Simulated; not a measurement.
**GeHS (doublet): PBE, BLYP, r2SCAN, B97M-V, PBE0, B3LYP, wB97M-V over vertical spin and charge gaps, def2-QZVPP**

Aim: run GeHS (doublet) with these functionals over vertical spin and charge gaps, and hold them against the top wave-function level at the same points.

Program: an electronic-structure code, Gaussian basis. Level of theory: def2-QZVPP, all electrons in the functionals. These are calculated values, not measurements.

Plan: PBE, BLYP, r2SCAN, B97M-V, PBE0, B3LYP, wB97M-V, at charge 0, doublet; charge 0, quartet; charge 1, singlet; charge 1, triplet.

8 further runs of the same task are left out: 8 set aside as unsound or not needed.

**1. What is computed**

The geometry is a PBE0/def2-TZVP stationary point (not a proven minimum). No spin-orbit coupling is included. The filled d shell of Ge may be among the frozen orbitals whatever the setting's name suggests; the logs give the count.

3 atoms, charge 0, spin multiplicity 2.

Atoms are counted from 1 here; the program's logs count them from 0.

Bond lengths: Ge1–S2 2.048 Å, Ge1–H3 1.583 Å. Angles: S2–Ge1–H3 113.6°.

No dispersion term is added; B97M-V, wB97M-V hold VV10 nonlocal correlation. B3LYP takes the VWN-RPA correlation.

The geometry shown and the zero of energy belong to the point charge 0, doublet. The yardstick, RCCSD(T), and other wave-function levels (R restricted, U unrestricted, valence and pair active spaces) come from earlier runs.

**2. PBE, charge 0, doublet**

Input file in.yaml:

```yaml
crystal:
  periodic: [false, false, false]
  atoms:
    - {symbol: Ge, position_ang: [0.000000, -0.039695, 0.614006]}
    - {symbol: S, position_ang: [0.000000, 0.046433, -1.432082]}
    - {symbol: H, position_ang: [0.000000, 1.383601, 1.307938]}
basis:
  gaussian: {orbitals: "def2-QZVPP.json"}
magnetization: {spin_polarized: true, initial_magnetization: 1}
hamiltonian: {xc: {name: PBE}}
output: {orbitals: {seedname: orbitals}}
```

On the command line:

```bash
dft run in.yaml --threads 1 --pin off --events-out ev --progress --plain --max-ram 2393MiB
```

What it wrote, shortened:

```text
Functional definition: PBE
  name "PBE"
  cite "Perdew, Burke & Ernzerhof, Phys. Rev. Lett. 77, 3865 (1996) doi:10.1103/PhysRevLett.77.3865"
  parent pbe
[...]
891 factors; their error is unknown
[...]
mean field -67358.11627548 eV, -2475.3651161528 hartree, gradient 4.6e-5 eV, S^2 0.753952; 1 other end points of the search recorded, 0 dependent functions left out
reference -67358.11630880 eV, -2475.3651173772 hartree; 25, 24 occupied and 164, 165 virtual orbitals, 891 factors
Total energy: -67358.11630880 eV, -2475.3651173772 hartree
```

It took 8.5 s on 1 thread of Arm Neoverse V2, shared host.

From the report: ⟨S²⟩ of the determinant 0.754 (pure doublet: 0.75).

**3. PBE, charge 0, quartet**

in.yaml, as its differences from that of step 2:

```diff
@@ -8,3 +8,3 @@
   gaussian: {orbitals: "def2-QZVPP.json"}
-magnetization: {spin_polarized: true, initial_magnetization: 1}
+magnetization: {spin_polarized: true, initial_magnetization: 3}
 hamiltonian: {xc: {name: PBE}}
```

Launched as before.

What it wrote, shortened:

```text
Functional definition: PBE
  name "PBE"
  cite "Perdew, Burke & Ernzerhof, Phys. Rev. Lett. 77, 3865 (1996) doi:10.1103/PhysRevLett.77.3865"
  parent pbe
[...]
891 factors; their error is unknown
[...]
mean field -67355.14356584 eV, -2475.2558710885 hartree, gradient 4.2e-6 eV, S^2 3.756077; 5 other end points of the search recorded, 0 dependent functions left out
reference -67355.14360228 eV, -2475.2558724278 hartree; 26, 23 occupied and 163, 166 virtual orbitals, 891 factors
Total energy: -67355.14360228 eV, -2475.2558724278 hartree
```

Wall time 30 s (1 thread of Arm Neoverse V2, shared host); peak memory 0.42 GiB.

From the report: ⟨S²⟩ of the determinant 3.756 (pure quartet: 3.75).

From charge 0, doublet: +68.6 kcal/mol.

**4. PBE, charge 1, singlet**

in.yaml, as its differences from that of step 3:

```diff
@@ -8,3 +8,4 @@
   gaussian: {orbitals: "def2-QZVPP.json"}
-magnetization: {spin_polarized: true, initial_magnetization: 3}
+total_charge: 1
+magnetization: {spin_polarized: true, initial_magnetization: 0}
 hamiltonian: {xc: {name: PBE}}
```

The command is unchanged.

What it wrote, shortened:

```text
Functional definition: PBE
  name "PBE"
  cite "Perdew, Burke & Ernzerhof, Phys. Rev. Lett. 77, 3865 (1996) doi:10.1103/PhysRevLett.77.3865"
  parent pbe
[...]
891 factors; their error is unknown
[...]
mean field -67349.21091477 eV, -2475.0378501831 hartree, gradient 1.9e-6 eV, S^2 0.000000; 7 other end points of the search recorded, 0 dependent functions left out
reference -67349.21095086 eV, -2475.0378515095 hartree; 24, 24 occupied and 165, 165 virtual orbitals, 891 factors
Total energy: -67349.21095086 eV, -2475.0378515095 hartree
```

Run time: 27 s. Hardware: 1 thread of Arm Neoverse V2, shared host; peak memory 0.45 GiB.

From the report: ⟨S²⟩ of the determinant 0.000 (pure singlet: 0.00).

From charge 0, doublet: +205.4 kcal/mol.

**5. PBE, charge 1, triplet**

in.yaml, as its differences from that of step 4:

```diff
@@ -9,3 +9,3 @@
 total_charge: 1
-magnetization: {spin_polarized: true, initial_magnetization: 0}
+magnetization: {spin_polarized: true, initial_magnetization: 2}
 hamiltonian: {xc: {name: PBE}}
```

The command is unchanged.

What it wrote, shortened:

```text
Functional definition: PBE
  name "PBE"
  cite "Perdew, Burke & Ernzerhof, Phys. Rev. Lett. 77, 3865 (1996) doi:10.1103/PhysRevLett.77.3865"
  parent pbe
[...]
891 factors; their error is unknown
[...]
mean field -67348.20994552 eV, -2475.0010652417 hartree, gradient 6.2e-6 eV, S^2 2.005364; 5 other end points of the search recorded, 0 dependent functions left out
reference -67348.20998425 eV, -2475.0010666650 hartree; 25, 23 occupied and 164, 166 virtual orbitals, 891 factors
Total energy: -67348.20998425 eV, -2475.0010666650 hartree
```

Run time: 17 s. Hardware: 1 thread of Arm Neoverse V2, shared host; peak memory 0.37 GiB.

From the report: ⟨S²⟩ of the determinant 2.005 (pure triplet: 2.00).

From charge 0, doublet: +228.4 kcal/mol.

**6. BLYP, charge 0, doublet**

in.yaml, as its differences from that of step 5:

```diff
@@ -8,5 +8,3 @@
   gaussian: {orbitals: "def2-QZVPP.json"}
-total_charge: 1
-magnetization: {spin_polarized: true, initial_magnetization: 2}
-hamiltonian: {xc: {name: PBE}}
-output: {orbitals: {seedname: orbitals}}
+magnetization: {spin_polarized: true, initial_magnetization: 1}
+hamiltonian: {xc: {name: BLYP}}
```

The command is unchanged.

What it wrote, shortened:

```text
Functional definition: BLYP
  name "BLYP"
  cite "Becke, Phys. Rev. A 38, 3098 (1988) doi:10.1103/PhysRevA.38.3098"
  cite "Lee, Yang & Parr, Phys. Rev. B 37, 785 (1988) doi:10.1103/PhysRevB.37.785"
[...]
891 factors; their error is unknown
[...]
mean field -67373.09164017 eV, -2475.9154506545 hartree, gradient 2.2e-5 eV, S^2 0.753689; 1 other end points of the search recorded, 0 dependent functions left out
reference -67373.09190726 eV, -2475.9154604700 hartree; 25, 24 occupied and 164, 165 virtual orbitals, 891 factors
Total energy: -67373.09190726 eV, -2475.9154604700 hartree
```

Wall time 8.5 s (1 thread of Arm Neoverse V2, shared host).

From the report: ⟨S²⟩ of the determinant 0.754 (pure doublet: 0.75).

**7. BLYP, charge 0, quartet**

in.yaml, as its differences from that of step 6:

```diff
@@ -8,3 +8,3 @@
   gaussian: {orbitals: "def2-QZVPP.json"}
-magnetization: {spin_polarized: true, initial_magnetization: 1}
+magnetization: {spin_polarized: true, initial_magnetization: 3}
 hamiltonian: {xc: {name: BLYP}}
```

The command is unchanged.

What it wrote, shortened:

```text
Functional definition: BLYP
  name "BLYP"
  cite "Becke, Phys. Rev. A 38, 3098 (1988) doi:10.1103/PhysRevA.38.3098"
  cite "Lee, Yang & Parr, Phys. Rev. B 37, 785 (1988) doi:10.1103/PhysRevB.37.785"
[...]
891 factors; their error is unknown
[...]
mean field -67369.98554619 eV, -2475.8013038062 hartree, gradient 5.9e-6 eV, S^2 3.755071; 5 other end points of the search recorded, 0 dependent functions left out
reference -67369.98581593 eV, -2475.8013137190 hartree; 26, 23 occupied and 163, 166 virtual orbitals, 891 factors
Total energy: -67369.98581593 eV, -2475.8013137190 hartree
```

Run time: 30 s. Hardware: 1 thread of Arm Neoverse V2, shared host; peak memory 0.41 GiB.

From the report: ⟨S²⟩ of the determinant 3.755 (pure quartet: 3.75).

From charge 0, doublet: +71.6 kcal/mol.

**8. BLYP, charge 1, singlet**

in.yaml, as its differences from that of step 7:

```diff
@@ -8,3 +8,4 @@
   gaussian: {orbitals: "def2-QZVPP.json"}
-magnetization: {spin_polarized: true, initial_magnetization: 3}
+total_charge: 1
+magnetization: {spin_polarized: true, initial_magnetization: 0}
 hamiltonian: {xc: {name: BLYP}}
```

The command is unchanged.

What it wrote, shortened:

```text
Functional definition: BLYP
  name "BLYP"
  cite "Becke, Phys. Rev. A 38, 3098 (1988) doi:10.1103/PhysRevA.38.3098"
  cite "Lee, Yang & Parr, Phys. Rev. B 37, 785 (1988) doi:10.1103/PhysRevB.37.785"
[...]
891 factors; their error is unknown
[...]
mean field -67364.31656178 eV, -2475.5929724718 hartree, gradient 9.5e-7 eV, S^2 0.000000; 7 other end points of the search recorded, 0 dependent functions left out
reference -67364.31683328 eV, -2475.5929824492 hartree; 24, 24 occupied and 165, 165 virtual orbitals, 891 factors
Total energy: -67364.31683328 eV, -2475.5929824492 hartree
```

Wall time 27 s (1 thread of Arm Neoverse V2, shared host); peak memory 0.45 GiB.

From the report: ⟨S²⟩ of the determinant 0.000 (pure singlet: 0.00).

From charge 0, doublet: +202.4 kcal/mol.

**9. BLYP, charge 1, triplet**

in.yaml, as its differences from that of step 8:

```diff
@@ -9,3 +9,3 @@
 total_charge: 1
-magnetization: {spin_polarized: true, initial_magnetization: 0}
+magnetization: {spin_polarized: true, initial_magnetization: 2}
 hamiltonian: {xc: {name: BLYP}}
```

The command is unchanged.

What it wrote, shortened:

```text
Functional definition: BLYP
  name "BLYP"
  cite "Becke, Phys. Rev. A 38, 3098 (1988) doi:10.1103/PhysRevA.38.3098"
  cite "Lee, Yang & Parr, Phys. Rev. B 37, 785 (1988) doi:10.1103/PhysRevB.37.785"
[...]
891 factors; their error is unknown
[...]
mean field -67363.27341970 eV, -2475.5546377072 hartree, gradient 7.9e-6 eV, S^2 2.005018; 5 other end points of the search recorded, 0 dependent functions left out
reference -67363.27369569 eV, -2475.5546478497 hartree; 25, 23 occupied and 164, 166 virtual orbitals, 891 factors
Total energy: -67363.27369569 eV, -2475.5546478497 hartree
```

Wall time 18 s (1 thread of Arm Neoverse V2, shared host); peak memory 0.37 GiB.

From the report: ⟨S²⟩ of the determinant 2.005 (pure triplet: 2.00).

From charge 0, doublet: +226.4 kcal/mol.

**10. r2SCAN, charge 0, doublet**

in.yaml, as its differences from that of step 9:

```diff
@@ -8,4 +8,3 @@
   gaussian: {orbitals: "def2-QZVPP.json"}
-total_charge: 1
-magnetization: {spin_polarized: true, initial_magnetization: 2}
-hamiltonian: {xc: {name: BLYP}}
+magnetization: {spin_polarized: true, initial_magnetization: 1}
+hamiltonian: {xc: {name: r2SCAN}}
```

The command is unchanged.

What it wrote, shortened:

```text
Functional definition: r2SCAN
  name "r2SCAN"
  cite "Furness, Kaplan, Ning, Perdew & Sun, J. Phys. Chem. Lett. 11, 8208 (2020) doi:10.1021/acs.jpclett.0c02405"
  cite "Furness, Kaplan, Ning, Perdew & Sun, J. Phys. Chem. Lett. 11, 9248 (2020) doi:10.1021/acs.jpclett.0c03077"
  parent r2scan
[...]
891 factors; their error is unknown
[...]
mean field -67370.14008927 eV, -2475.8069831596 hartree, gradient 3.7e-5 eV, S^2 0.760338; 0 other end points of the search recorded, 0 dependent functions left out
reference -67370.14010311 eV, -2475.8069836683 hartree; 25, 24 occupied and 164, 165 virtual orbitals, 891 factors
Total energy: -67370.14010311 eV, -2475.8069836683 hartree
```

It took 16 s on 1 thread of Arm Neoverse V2, shared host; peak memory 0.39 GiB.

From the report: ⟨S²⟩ of the determinant 0.760 (pure doublet: 0.75).

**11. r2SCAN, charge 0, quartet**

in.yaml, as its differences from that of step 10:

```diff
@@ -8,3 +8,3 @@
   gaussian: {orbitals: "def2-QZVPP.json"}
-magnetization: {spin_polarized: true, initial_magnetization: 1}
+magnetization: {spin_polarized: true, initial_magnetization: 3}
 hamiltonian: {xc: {name: r2SCAN}}
```

The command is unchanged.

What it wrote, shortened:

```text
Functional definition: r2SCAN
  name "r2SCAN"
  cite "Furness, Kaplan, Ning, Perdew & Sun, J. Phys. Chem. Lett. 11, 8208 (2020) doi:10.1021/acs.jpclett.0c02405"
  cite "Furness, Kaplan, Ning, Perdew & Sun, J. Phys. Chem. Lett. 11, 9248 (2020) doi:10.1021/acs.jpclett.0c03077"
  parent r2scan
[...]
891 factors; their error is unknown
[...]
mean field -67367.40896570 eV, -2475.7066162195 hartree, gradient 2.8e-6 eV, S^2 3.763628; 4 other end points of the search recorded, 0 dependent functions left out
reference -67367.40898022 eV, -2475.7066167534 hartree; 26, 23 occupied and 163, 166 virtual orbitals, 891 factors
Total energy: -67367.40898022 eV, -2475.7066167534 hartree
```

Run time: 1.8 min. Hardware: 1 thread of Arm Neoverse V2, shared host; peak memory 0.47 GiB.

From the report: ⟨S²⟩ of the determinant 3.764 (pure quartet: 3.75).

From charge 0, doublet: +63.0 kcal/mol.

**12. r2SCAN, charge 1, singlet**

in.yaml, as its differences from that of step 11:

```diff
@@ -8,3 +8,4 @@
   gaussian: {orbitals: "def2-QZVPP.json"}
-magnetization: {spin_polarized: true, initial_magnetization: 3}
+total_charge: 1
+magnetization: {spin_polarized: true, initial_magnetization: 0}
 hamiltonian: {xc: {name: r2SCAN}}
```

Same command.

What it wrote, shortened:

```text
Functional definition: r2SCAN
  name "r2SCAN"
  cite "Furness, Kaplan, Ning, Perdew & Sun, J. Phys. Chem. Lett. 11, 8208 (2020) doi:10.1021/acs.jpclett.0c02405"
  cite "Furness, Kaplan, Ning, Perdew & Sun, J. Phys. Chem. Lett. 11, 9248 (2020) doi:10.1021/acs.jpclett.0c03077"
  parent r2scan
[...]
891 factors; their error is unknown
[...]
mean field -67361.05671388 eV, -2475.4731752709 hartree, gradient 2.1e-5 eV, S^2 0.377345; 7 other end points of the search recorded, 0 dependent functions left out
reference -67361.05672880 eV, -2475.4731758194 hartree; 24, 24 occupied and 165, 165 virtual orbitals, 891 factors
Total energy: -67361.05672880 eV, -2475.4731758194 hartree
```

Run time: 55 s. Hardware: 1 thread of Arm Neoverse V2, shared host; peak memory 0.46 GiB.

From the report: ⟨S²⟩ of the determinant 0.377 (pure singlet: 0.00).

From charge 0, doublet: +209.5 kcal/mol.

**13. r2SCAN, charge 1, triplet**

in.yaml, as its differences from that of step 12:

```diff
@@ -9,3 +9,3 @@
 total_charge: 1
-magnetization: {spin_polarized: true, initial_magnetization: 0}
+magnetization: {spin_polarized: true, initial_magnetization: 2}
 hamiltonian: {xc: {name: r2SCAN}}
```

The command is unchanged.

What it wrote, shortened:

```text
Functional definition: r2SCAN
  name "r2SCAN"
  cite "Furness, Kaplan, Ning, Perdew & Sun, J. Phys. Chem. Lett. 11, 8208 (2020) doi:10.1021/acs.jpclett.0c02405"
  cite "Furness, Kaplan, Ning, Perdew & Sun, J. Phys. Chem. Lett. 11, 9248 (2020) doi:10.1021/acs.jpclett.0c03077"
  parent r2scan
[...]
891 factors; their error is unknown
[...]
mean field -67360.30743106 eV, -2475.4456396351 hartree, gradient 6.5e-6 eV, S^2 2.012249; 4 other end points of the search recorded, 0 dependent functions left out
reference -67360.30744638 eV, -2475.4456401984 hartree; 25, 23 occupied and 164, 166 virtual orbitals, 891 factors
Total energy: -67360.30744638 eV, -2475.4456401984 hartree
```

It took 46 s on 1 thread of Arm Neoverse V2, shared host; peak memory 0.45 GiB.

From the report: ⟨S²⟩ of the determinant 2.012 (pure triplet: 2.00).

From charge 0, doublet: +226.7 kcal/mol.

**14. B97M-V, charge 0, doublet**

in.yaml, as its differences from that of step 13:

```diff
@@ -8,4 +8,3 @@
   gaussian: {orbitals: "def2-QZVPP.json"}
-total_charge: 1
-magnetization: {spin_polarized: true, initial_magnetization: 2}
-hamiltonian: {xc: {name: r2SCAN}}
+magnetization: {spin_polarized: true, initial_magnetization: 1}
+hamiltonian: {xc: {name: B97M-V}}
```

The command is unchanged.

What it wrote, shortened:

```text
Functional definition: B97M-V
  name "B97M-V"
  cite "Mardirossian & Head-Gordon, J. Chem. Phys. 142, 074111 (2015) doi:10.1063/1.4907719"
  cite "Becke, J. Chem. Phys. 107, 8554 (1997) doi:10.1063/1.475007"
  cite "Vydrov & Van Voorhis, J. Chem. Phys. 133, 244103 (2010) doi:10.1063/1.3521275"
  # Of w^i u^j: cxij and so on, Table III.
[...]
  gx(w, u) = cx00 + cx01*u + cx02*u^2 + (cx10 + cx11*u)*w
[...]
  gos(w, u) = cos00 + cos01*u + cos03*u^3 + cos10*w + cos32*w^3*u^2
[...]
      + integral(e_c_pw_mod_opposite_spin*gos(b97_w_opposite, b97_u_opposite)) + vv10(b, c)
891 factors; their error is unknown
[...]
mean field -67357.69477732 eV, -2475.3496263810 hartree, gradient 8.5e-5 eV, S^2 0.755783; 0 other end points of the search recorded, 0 dependent functions left out
reference -67357.69482619 eV, -2475.3496281770 hartree; 25, 24 occupied and 164, 165 virtual orbitals, 891 factors
Total energy: -67357.69482619 eV, -2475.3496281770 hartree
```

Wall time 25 s (1 thread of Arm Neoverse V2, shared host); peak memory 0.32 GiB.

From the report: ⟨S²⟩ of the determinant 0.756 (pure doublet: 0.75).

**15. B97M-V, charge 0, quartet**

in.yaml, as its differences from that of step 14:

```diff
@@ -8,3 +8,3 @@
   gaussian: {orbitals: "def2-QZVPP.json"}
-magnetization: {spin_polarized: true, initial_magnetization: 1}
+magnetization: {spin_polarized: true, initial_magnetization: 3}
 hamiltonian: {xc: {name: B97M-V}}
```

Launched as before.

What it wrote, shortened:

```text
Functional definition: B97M-V
  name "B97M-V"
  cite "Mardirossian & Head-Gordon, J. Chem. Phys. 142, 074111 (2015) doi:10.1063/1.4907719"
  cite "Becke, J. Chem. Phys. 107, 8554 (1997) doi:10.1063/1.475007"
  cite "Vydrov & Van Voorhis, J. Chem. Phys. 133, 244103 (2010) doi:10.1063/1.3521275"
  # Of w^i u^j: cxij and so on, Table III.
[...]
  gx(w, u) = cx00 + cx01*u + cx02*u^2 + (cx10 + cx11*u)*w
[...]
  gos(w, u) = cos00 + cos01*u + cos03*u^3 + cos10*w + cos32*w^3*u^2
[...]
      + integral(e_c_pw_mod_opposite_spin*gos(b97_w_opposite, b97_u_opposite)) + vv10(b, c)
891 factors; their error is unknown
[...]
mean field -67354.72493957 eV, -2475.2404868571 hartree, gradient 2.9e-6 eV, S^2 3.757893; 4 other end points of the search recorded, 0 dependent functions left out
reference -67354.72499129 eV, -2475.2404887574 hartree; 26, 23 occupied and 163, 166 virtual orbitals, 891 factors
Total energy: -67354.72499129 eV, -2475.2404887574 hartree
```

Wall time 2.1 min (1 thread of Arm Neoverse V2, shared host); peak memory 0.53 GiB.

From the report: ⟨S²⟩ of the determinant 3.758 (pure quartet: 3.75).

From charge 0, doublet: +68.5 kcal/mol.

**16. B97M-V, charge 1, singlet**

in.yaml, as its differences from that of step 15:

```diff
@@ -8,3 +8,4 @@
   gaussian: {orbitals: "def2-QZVPP.json"}
-magnetization: {spin_polarized: true, initial_magnetization: 3}
+total_charge: 1
+magnetization: {spin_polarized: true, initial_magnetization: 0}
 hamiltonian: {xc: {name: B97M-V}}
```

Launched as before.

What it wrote, shortened:

```text
Functional definition: B97M-V
  name "B97M-V"
  cite "Mardirossian & Head-Gordon, J. Chem. Phys. 142, 074111 (2015) doi:10.1063/1.4907719"
  cite "Becke, J. Chem. Phys. 107, 8554 (1997) doi:10.1063/1.475007"
  cite "Vydrov & Van Voorhis, J. Chem. Phys. 133, 244103 (2010) doi:10.1063/1.3521275"
  # Of w^i u^j: cxij and so on, Table III.
[...]
  gx(w, u) = cx00 + cx01*u + cx02*u^2 + (cx10 + cx11*u)*w
[...]
  gos(w, u) = cos00 + cos01*u + cos03*u^3 + cos10*w + cos32*w^3*u^2
[...]
      + integral(e_c_pw_mod_opposite_spin*gos(b97_w_opposite, b97_u_opposite)) + vv10(b, c)
891 factors; their error is unknown
[...]
mean field -67348.66181232 eV, -2475.0176710401 hartree, gradient 3.2e-6 eV, S^2 0.082896; 9 other end points of the search recorded, 0 dependent functions left out
reference -67348.66186532 eV, -2475.0176729879 hartree; 24, 24 occupied and 165, 165 virtual orbitals, 891 factors
Total energy: -67348.66186532 eV, -2475.0176729879 hartree
```

Run time: 2.2 min. Hardware: 1 thread of Arm Neoverse V2, shared host; peak memory 0.58 GiB.

From the report: ⟨S²⟩ of the determinant 0.083 (pure singlet: 0.00).

From charge 0, doublet: +208.3 kcal/mol.

**17. B97M-V, charge 1, triplet**

in.yaml, as its differences from that of step 16:

```diff
@@ -9,3 +9,3 @@
 total_charge: 1
-magnetization: {spin_polarized: true, initial_magnetization: 0}
+magnetization: {spin_polarized: true, initial_magnetization: 2}
 hamiltonian: {xc: {name: B97M-V}}
```

Same command.

What it wrote, shortened:

```text
Functional definition: B97M-V
  name "B97M-V"
  cite "Mardirossian & Head-Gordon, J. Chem. Phys. 142, 074111 (2015) doi:10.1063/1.4907719"
  cite "Becke, J. Chem. Phys. 107, 8554 (1997) doi:10.1063/1.475007"
  cite "Vydrov & Van Voorhis, J. Chem. Phys. 133, 244103 (2010) doi:10.1063/1.3521275"
  # Of w^i u^j: cxij and so on, Table III.
[...]
  gx(w, u) = cx00 + cx01*u + cx02*u^2 + (cx10 + cx11*u)*w
[...]
  gos(w, u) = cos00 + cos01*u + cos03*u^3 + cos10*w + cos32*w^3*u^2
[...]
      + integral(e_c_pw_mod_opposite_spin*gos(b97_w_opposite, b97_u_opposite)) + vv10(b, c)
891 factors; their error is unknown
[...]
mean field -67347.79891560 eV, -2474.9859601708 hartree, gradient 5.9e-6 eV, S^2 2.007062; 4 other end points of the search recorded, 0 dependent functions left out
reference -67347.79897165 eV, -2474.9859622303 hartree; 25, 23 occupied and 164, 166 virtual orbitals, 891 factors
Total energy: -67347.79897165 eV, -2474.9859622303 hartree
```

Wall time 81 s (1 thread of Arm Neoverse V2, shared host); peak memory 0.52 GiB.

From the report: ⟨S²⟩ of the determinant 2.007 (pure triplet: 2.00).

From charge 0, doublet: +228.2 kcal/mol.

**18. PBE0, charge 0, doublet**

in.yaml, as its differences from that of step 17:

```diff
@@ -8,4 +8,4 @@
   gaussian: {orbitals: "def2-QZVPP.json"}
-total_charge: 1
-magnetization: {spin_polarized: true, initial_magnetization: 2}
-hamiltonian: {xc: {name: B97M-V}}
+magnetization: {spin_polarized: true, initial_magnetization: 1}
+hamiltonian: {xc: {name: PBE0}}
+output: {orbitals: {seedname: orbitals}}
```

The command is unchanged.

What it wrote, shortened:

```text
Functional definition: PBE0
  name "PBE0"
  cite "Adamo & Barone, J. Chem. Phys. 110, 6158 (1999) doi:10.1063/1.478522"
  cite "Perdew, Burke & Ernzerhof, Phys. Rev. Lett. 77, 3865 (1996) doi:10.1103/PhysRevLett.77.3865"
  parent pbe
[...]
986 factors; their error is unknown
[...]
mean field -67360.14049070 eV, -2475.4395046901 hartree, gradient 3.5e-5 eV, S^2 0.759374; 0 other end points of the search recorded, 0 dependent functions left out
reference -67360.14051572 eV, -2475.4395056095 hartree; 25, 24 occupied and 164, 165 virtual orbitals, 986 factors
Total energy: -67360.14051572 eV, -2475.4395056095 hartree
```

It took 11 s on 1 thread of Arm Neoverse V2, shared host; peak memory 0.44 GiB.

From the report: ⟨S²⟩ of the determinant 0.759 (pure doublet: 0.75).

(Part 1 of 2 ends here.)
